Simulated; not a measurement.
**AlGaHS (quartet): relaxing a cheap start**

Aim: relax a generated start of AlGaHS (quartet) and see which bonds hold.

Computed with an electronic-structure code, Gaussian basis. Level: UKS PBE0/def2-TZVP.

**1. Starting geometry**

4 atoms, charge 0, spin multiplicity 4.

Atoms are counted from 1 here; the program's logs count them from 0.

Bond lengths: Al1–S2 2.282 Å, Al1–H4 1.605 Å, S2–Ga3 2.291 Å. Angles: S2–Al1–H4 80.3°, Al1–S2–Ga3 162.5°.

Coordinates:

```csv
atom,x (Å),y (Å),z (Å)
Al1,-2.9623,-0.3876,-0.0031
S2,-0.7512,0.1779,0.0008
Ga3,1.5365,0.0507,0.0007
H4,-3.0911,1.2120,0.0061
```

The start was built by rule and, where that kept it together, relaxed with GFN2-xTB. Sticks and bond lists go by distance. No spin-orbit coupling is included. 

**2. The run**

in.yaml

```yaml
crystal:
  periodic: [false, false, false]
  atoms:
    - {symbol: Al, position_ang: [-2.962315, -0.387565, -0.003118]}
    - {symbol: S, position_ang: [-0.751213, 0.177889, 0.000807]}
    - {symbol: Ga, position_ang: [1.536525, 0.050650, 0.000747]}
    - {symbol: H, position_ang: [-3.091112, 1.211993, 0.006097]}
basis:
  gaussian: {orbitals: def2-TZVP}
magnetization: {spin_polarized: true, initial_magnetization: 3}
hamiltonian: {xc: pbe0}
relax: {f_tol: 0.004, max_steps: 80}
```

Command:

```sh
$ dft run in.yaml --threads 1 --pin off --events-out ev --progress --plain --max-ram 2176MiB
```

Standard output:

```text
Functional definition: PBE0
  name "PBE0"
  cite "Adamo & Barone, J. Chem. Phys. 110, 6158 (1999) doi:10.1063/1.478522"
  cite "Perdew, Burke & Ernzerhof, Phys. Rev. Lett. 77, 3865 (1996) doi:10.1103/PhysRevLett.77.3865"
  parent pbe
  parameter a = 0.25
  parameter kappa = 0.804
  parameter beta = 0.06672455060314922
  exchange = (1 - a)*pbe_x(kappa = kappa, mu = beta*pi^2/3) + a*exact_x
  correlation = pbe_c(beta = beta)
1007 factors; their error is unknown
mean field evaluation 1: about -69806.5026 eV, gradient 2.3e1 eV
mean field evaluation 2: about -69773.4627 eV, gradient 7.1e1 eV
mean field evaluation 4: about -69809.3843 eV, gradient 9.5e0 eV
mean field evaluation 8: about -69810.4313 eV, gradient 1.5e-1 eV
mean field evaluation 16: about -69810.6563 eV, gradient 5.7e-3 eV
mean field evaluation 32: about -69810.0324 eV, gradient 4.7e0 eV
mean field -69810.65627783 eV, -2565.4942988480 hartree, gradient 8.7e-6 eV, S^2 3.769592; 7 other end points of the search recorded, 0 dependent functions left out
the calculation of the forces begins
reference -69810.65630693 eV, -2565.4942999173 hartree; 32, 29 occupied and 96, 99 virtual orbitals, 1007 factors
relax step   1: F+E_penalty+E_count = -69810.65627783 eV  Δ(F+E_penalty+E_count) = +0.000e0 eV  max|allowed force component| = 8.725e-1 eV/Å  Δτ_max = 0.0000 Å  (159 SCF iters, accepted)
these checks for a lower state are left out or cut short: starts, cluster_reference, orbital_swaps, neighbouring_geometries, increment
1007 factors; their error is unknown
mean field evaluation 64: about -69810.8141 eV, gradient 1.2e-1 eV
mean field -69810.81414401 eV, -2565.5001003228 hartree, gradient 4.9e-6 eV, S^2 3.768331; 0 other end points of the search recorded, 0 dependent functions left out
the calculation of the forces begins
reference -69810.81417388 eV, -2565.5001014205 hartree; 32, 29 occupied and 96, 99 virtual orbitals, 1007 factors
relax step   2: F+E_penalty+E_count = -69810.81414401 eV  Δ(F+E_penalty+E_count) = -1.579e-1 eV  max|allowed force component| = 5.260e-1 eV/Å  Δτ_max = 0.1820 Å  (71 SCF iters, accepted)
these checks for a lower state are left out or cut short: starts, cluster_reference, orbital_swaps, neighbouring_geometries, increment
1007 factors; their error is unknown
mean field -69810.99390101 eV, -2565.5067062708 hartree, gradient 9.2e-6 eV, S^2 3.764904; 0 other end points of the search recorded, 0 dependent functions left out
the calculation of the forces begins
reference -69810.99393032 eV, -2565.5067073479 hartree; 32, 29 occupied and 96, 99 virtual orbitals, 1007 factors
relax step   3: F+E_penalty+E_count = -69810.99390101 eV  Δ(F+E_penalty+E_count) = -1.798e-1 eV  max|allowed force component| = 6.616e-1 eV/Å  Δτ_max = 0.1951 Å  (59 SCF iters, accepted)
these checks for a lower state are left out or cut short: starts, cluster_reference, orbital_swaps, neighbouring_geometries, increment
1007 factors; their error is unknown
mean field evaluation 96: about -69811.1076 eV, gradient 2.1e-5 eV
mean field -69811.10758878 eV, -2565.5108842195 hartree, gradient 7.3e-6 eV, S^2 3.762684; 0 other end points of the search recorded, 0 dependent functions left out
the calculation of the forces begins
reference -69811.10761847 eV, -2565.5108853106 hartree; 32, 29 occupied and 96, 99 virtual orbitals, 1007 factors
relax step   4: F+E_penalty+E_count = -69811.10758878 eV  Δ(F+E_penalty+E_count) = -1.137e-1 eV  max|allowed force component| = 4.915e-1 eV/Å  Δτ_max = 0.1948 Å  (59 SCF iters, accepted)
these checks for a lower state are left out or cut short: starts, cluster_reference, orbital_swaps, neighbouring_geometries, increment
1007 factors; their error is unknown
mean field evaluation 128: about -69811.2814 eV, gradient 1.0e-5 eV
mean field -69811.28140099 eV, -2565.5172717003 hartree, gradient 2.3e-7 eV, S^2 3.758516; 1 other end points of the search recorded, 0 dependent functions left out
the calculation of the forces begins
reference -69811.28143062 eV, -2565.5172727890 hartree; 32, 29 occupied and 96, 99 virtual orbitals, 1007 factors
relax step   5: F+E_penalty+E_count = -69811.28140099 eV  Δ(F+E_penalty+E_count) = -1.738e-1 eV  max|allowed force component| = 3.395e-1 eV/Å  Δτ_max = 0.1951 Å  (135 SCF iters, accepted)
these checks for a lower state are left out or cut short: starts, cluster_reference, orbital_swaps, neighbouring_geometries, increment
1007 factors; their error is unknown
mean field -69811.35358211 eV, -2565.5199243076 hartree, gradient 4.9e-6 eV, S^2 3.758389; 0 other end points of the search recorded, 0 dependent functions left out
the calculation of the forces begins
reference -69811.35361151 eV, -2565.5199253879 hartree; 32, 29 occupied and 96, 99 virtual orbitals, 1007 factors
relax step   6: F+E_penalty+E_count = -69811.35358211 eV  Δ(F+E_penalty+E_count) = -7.218e-2 eV  max|allowed force component| = 2.299e-1 eV/Å  Δτ_max = 0.0975 Å  (49 SCF iters, accepted)
these checks for a lower state are left out or cut short: starts, cluster_reference, orbital_swaps, neighbouring_geometries, increment
1007 factors; their error is unknown
mean field -69811.41656678 eV, -2565.5222389516 hartree, gradient 3.4e-6 eV, S^2 3.758645; 0 other end points of the search recorded, 0 dependent functions left out
the calculation of the forces begins
reference -69811.41659604 eV, -2565.5222400266 hartree; 32, 29 occupied and 96, 99 virtual orbitals, 1007 factors
relax step   7: F+E_penalty+E_count = -69811.41656678 eV  Δ(F+E_penalty+E_count) = -6.298e-2 eV  max|allowed force component| = 2.353e-1 eV/Å  Δτ_max = 0.1455 Å  (52 SCF iters, accepted)
these checks for a lower state are left out or cut short: starts, cluster_reference, orbital_swaps, neighbouring_geometries, increment
1007 factors; their error is unknown
mean field evaluation 160: about -69811.4240 eV, gradient 2.6e-4 eV
mean field -69811.42395390 eV, -2565.5225104233 hartree, gradient 2.7e-6 eV, S^2 3.758565; 0 other end points of the search recorded, 0 dependent functions left out
the calculation of the forces begins
reference -69811.42398288 eV, -2565.5225114880 hartree; 32, 29 occupied and 96, 99 virtual orbitals, 1007 factors
relax step   8: F+E_penalty+E_count = -69811.42395390 eV  Δ(F+E_penalty+E_count) = -7.387e-3 eV  max|allowed force component| = 1.314e-1 eV/Å  Δτ_max = 0.0759 Å  (51 SCF iters, accepted)
these checks for a lower state are left out or cut short: starts, cluster_reference, orbital_swaps, neighbouring_geometries, increment
1007 factors; their error is unknown
mean field -69811.42569974 eV, -2565.5225745817 hartree, gradient 1.8e-6 eV, S^2 3.758409; 0 other end points of the search recorded, 0 dependent functions left out
the calculation of the forces begins
reference -69811.42572876 eV, -2565.5225756481 hartree; 32, 29 occupied and 96, 99 virtual orbitals, 1007 factors
relax step   9: F+E_penalty+E_count = -69811.42569974 eV  Δ(F+E_penalty+E_count) = -1.746e-3 eV  max|allowed force component| = 4.892e-2 eV/Å  Δτ_max = 0.0149 Å  (49 SCF iters, accepted)
these checks for a lower state are left out or cut short: starts, cluster_reference, orbital_swaps, neighbouring_geometries, increment
1007 factors; their error is unknown
mean field -69811.42518580 eV, -2565.5225556945 hartree, gradient 3.0e-6 eV, S^2 3.758441; 0 other end points of the search recorded, 0 dependent functions left out
the calculation of the forces begins
reference -69811.42521484 eV, -2565.5225567618 hartree; 32, 29 occupied and 96, 99 virtual orbitals, 1007 factors
relax step  10: F+E_penalty+E_count = -69811.42518580 eV  Δ(F+E_penalty+E_count) = +5.139e-4 eV  max|allowed force component| = 1.010e-1 eV/Å  Δτ_max = 0.0103 Å  (51 SCF iters, rejected (line search))
these checks for a lower state are left out or cut short: starts, cluster_reference, orbital_swaps, neighbouring_geometries, increment
1007 factors; their error is unknown
mean field evaluation 192: about -69811.2000 eV, gradient 3.3e-4 eV
mean field -69811.42591153 eV, -2565.5225823647 hartree, gradient 2.6e-6 eV, S^2 3.758363; 0 other end points of the search recorded, 0 dependent functions left out
the calculation of the forces begins
reference -69811.42594056 eV, -2565.5225834314 hartree; 32, 29 occupied and 96, 99 virtual orbitals, 1007 factors
relax step  11: F+E_penalty+E_count = -69811.42591153 eV  Δ(F+E_penalty+E_count) = -2.118e-4 eV  max|allowed force component| = 5.887e-3 eV/Å  Δτ_max = 0.0037 Å  (50 SCF iters, accepted)
these checks for a lower state are left out or cut short: starts, cluster_reference, orbital_swaps, neighbouring_geometries, increment
1007 factors; their error is unknown
mean field -69811.42591331 eV, -2565.5225824301 hartree, gradient 7.7e-7 eV, S^2 3.758365; 0 other end points of the search recorded, 0 dependent functions left out
the calculation of the forces begins
reference -69811.42594234 eV, -2565.5225834968 hartree; 32, 29 occupied and 96, 99 virtual orbitals, 1007 factors
relax step  12: F+E_penalty+E_count = -69811.42591331 eV  Δ(F+E_penalty+E_count) = -1.779e-6 eV  max|allowed force component| = 7.731e-4 eV/Å  Δτ_max = 0.0003 Å  (45 SCF iters, accepted)
1007 factors; their error is unknown
mean field evaluation 224: about -69811.0025 eV, gradient 1.1e-1 eV
mean field evaluation 256: about -69811.2287 eV, gradient 1.8e-2 eV
mean field -69811.42591331 eV, -2565.5225824301 hartree, gradient 7.7e-7 eV, S^2 3.758365; 7 other end points of the search recorded, 0 dependent functions left out
the calculation of the forces begins
reference -69811.42594234 eV, -2565.5225834968 hartree; 32, 29 occupied and 96, 99 virtual orbitals, 1007 factors
Total energy: -69811.42594234 eV, -2565.5225834968 hartree
Atom 0 at    -2.289177    -0.156680    -0.001583 Å, force     0.000773    -0.000321    -0.000002 eV/Å
Atom 1 at    -0.424452     1.053090     0.005967 Å, force    -0.000145    -0.000125    -0.000001 eV/Å
Atom 2 at     1.066803    -0.602425    -0.003170 Å, force    -0.000015     0.000021     0.000000 eV/Å
Atom 3 at    -3.621288     0.758981     0.003320 Å, force    -0.000613     0.000425     0.000002 eV/Å
Dipole moment:    -0.031997    -0.287072    -0.001670 e Å
```

It took 5 min on 1 thread of Arm Neoverse V1, shared host; peak memory 0.54 GiB.

The steps of the relaxation:

```csv
step,energy from step 1 (eV),largest force component (eV/Å)
1,0.0000,0.8725
2,-0.1579,0.5260
3,-0.3376,0.6616
4,-0.4513,0.4915
5,-0.6251,0.3395
6,-0.6973,0.2299
7,-0.7603,0.2353
8,-0.7677,0.1314
9,-0.7694,0.0489
10,-0.7689,0.1010
11,-0.7696,0.0059
12,-0.7696,0.0008
```

Bonds that changed most:

```csv
bond,before (Å),after (Å),change (Å)
S2–Ga3,2.291,2.228,-0.063
Al1–S2,2.282,2.223,-0.059
Al1–H4,1.605,1.616,+0.012
```

Mulliken charges at the end point, from the report:

```csv
atom,value (e)
Al1,0.24
S2,-0.24
Ga3,0.07
H4,-0.08
```

At the end: Bond lengths: Al1–S2 2.223 Å, Al1–H4 1.616 Å, S2–Ga3 2.228 Å. Angles: S2–Al1–H4 112.5°, Al1–S2–Ga3 99.0°.

**3. Outcome**

```
                  quantity           value
                     steps              12
             energy gained        0.770 eV
shift from the start (rms)         0.793 Å
              total energy  -69811.4259 eV
             dipole moment          1.39 D
                      ⟨S²⟩           3.758
```

The bonds of the start are those of the end. S2–Ga3 went from 2.291 to 2.228 Å. No vibrations were run, so this is a stationary point, not a proven minimum, and this spin need not be the ground state's.
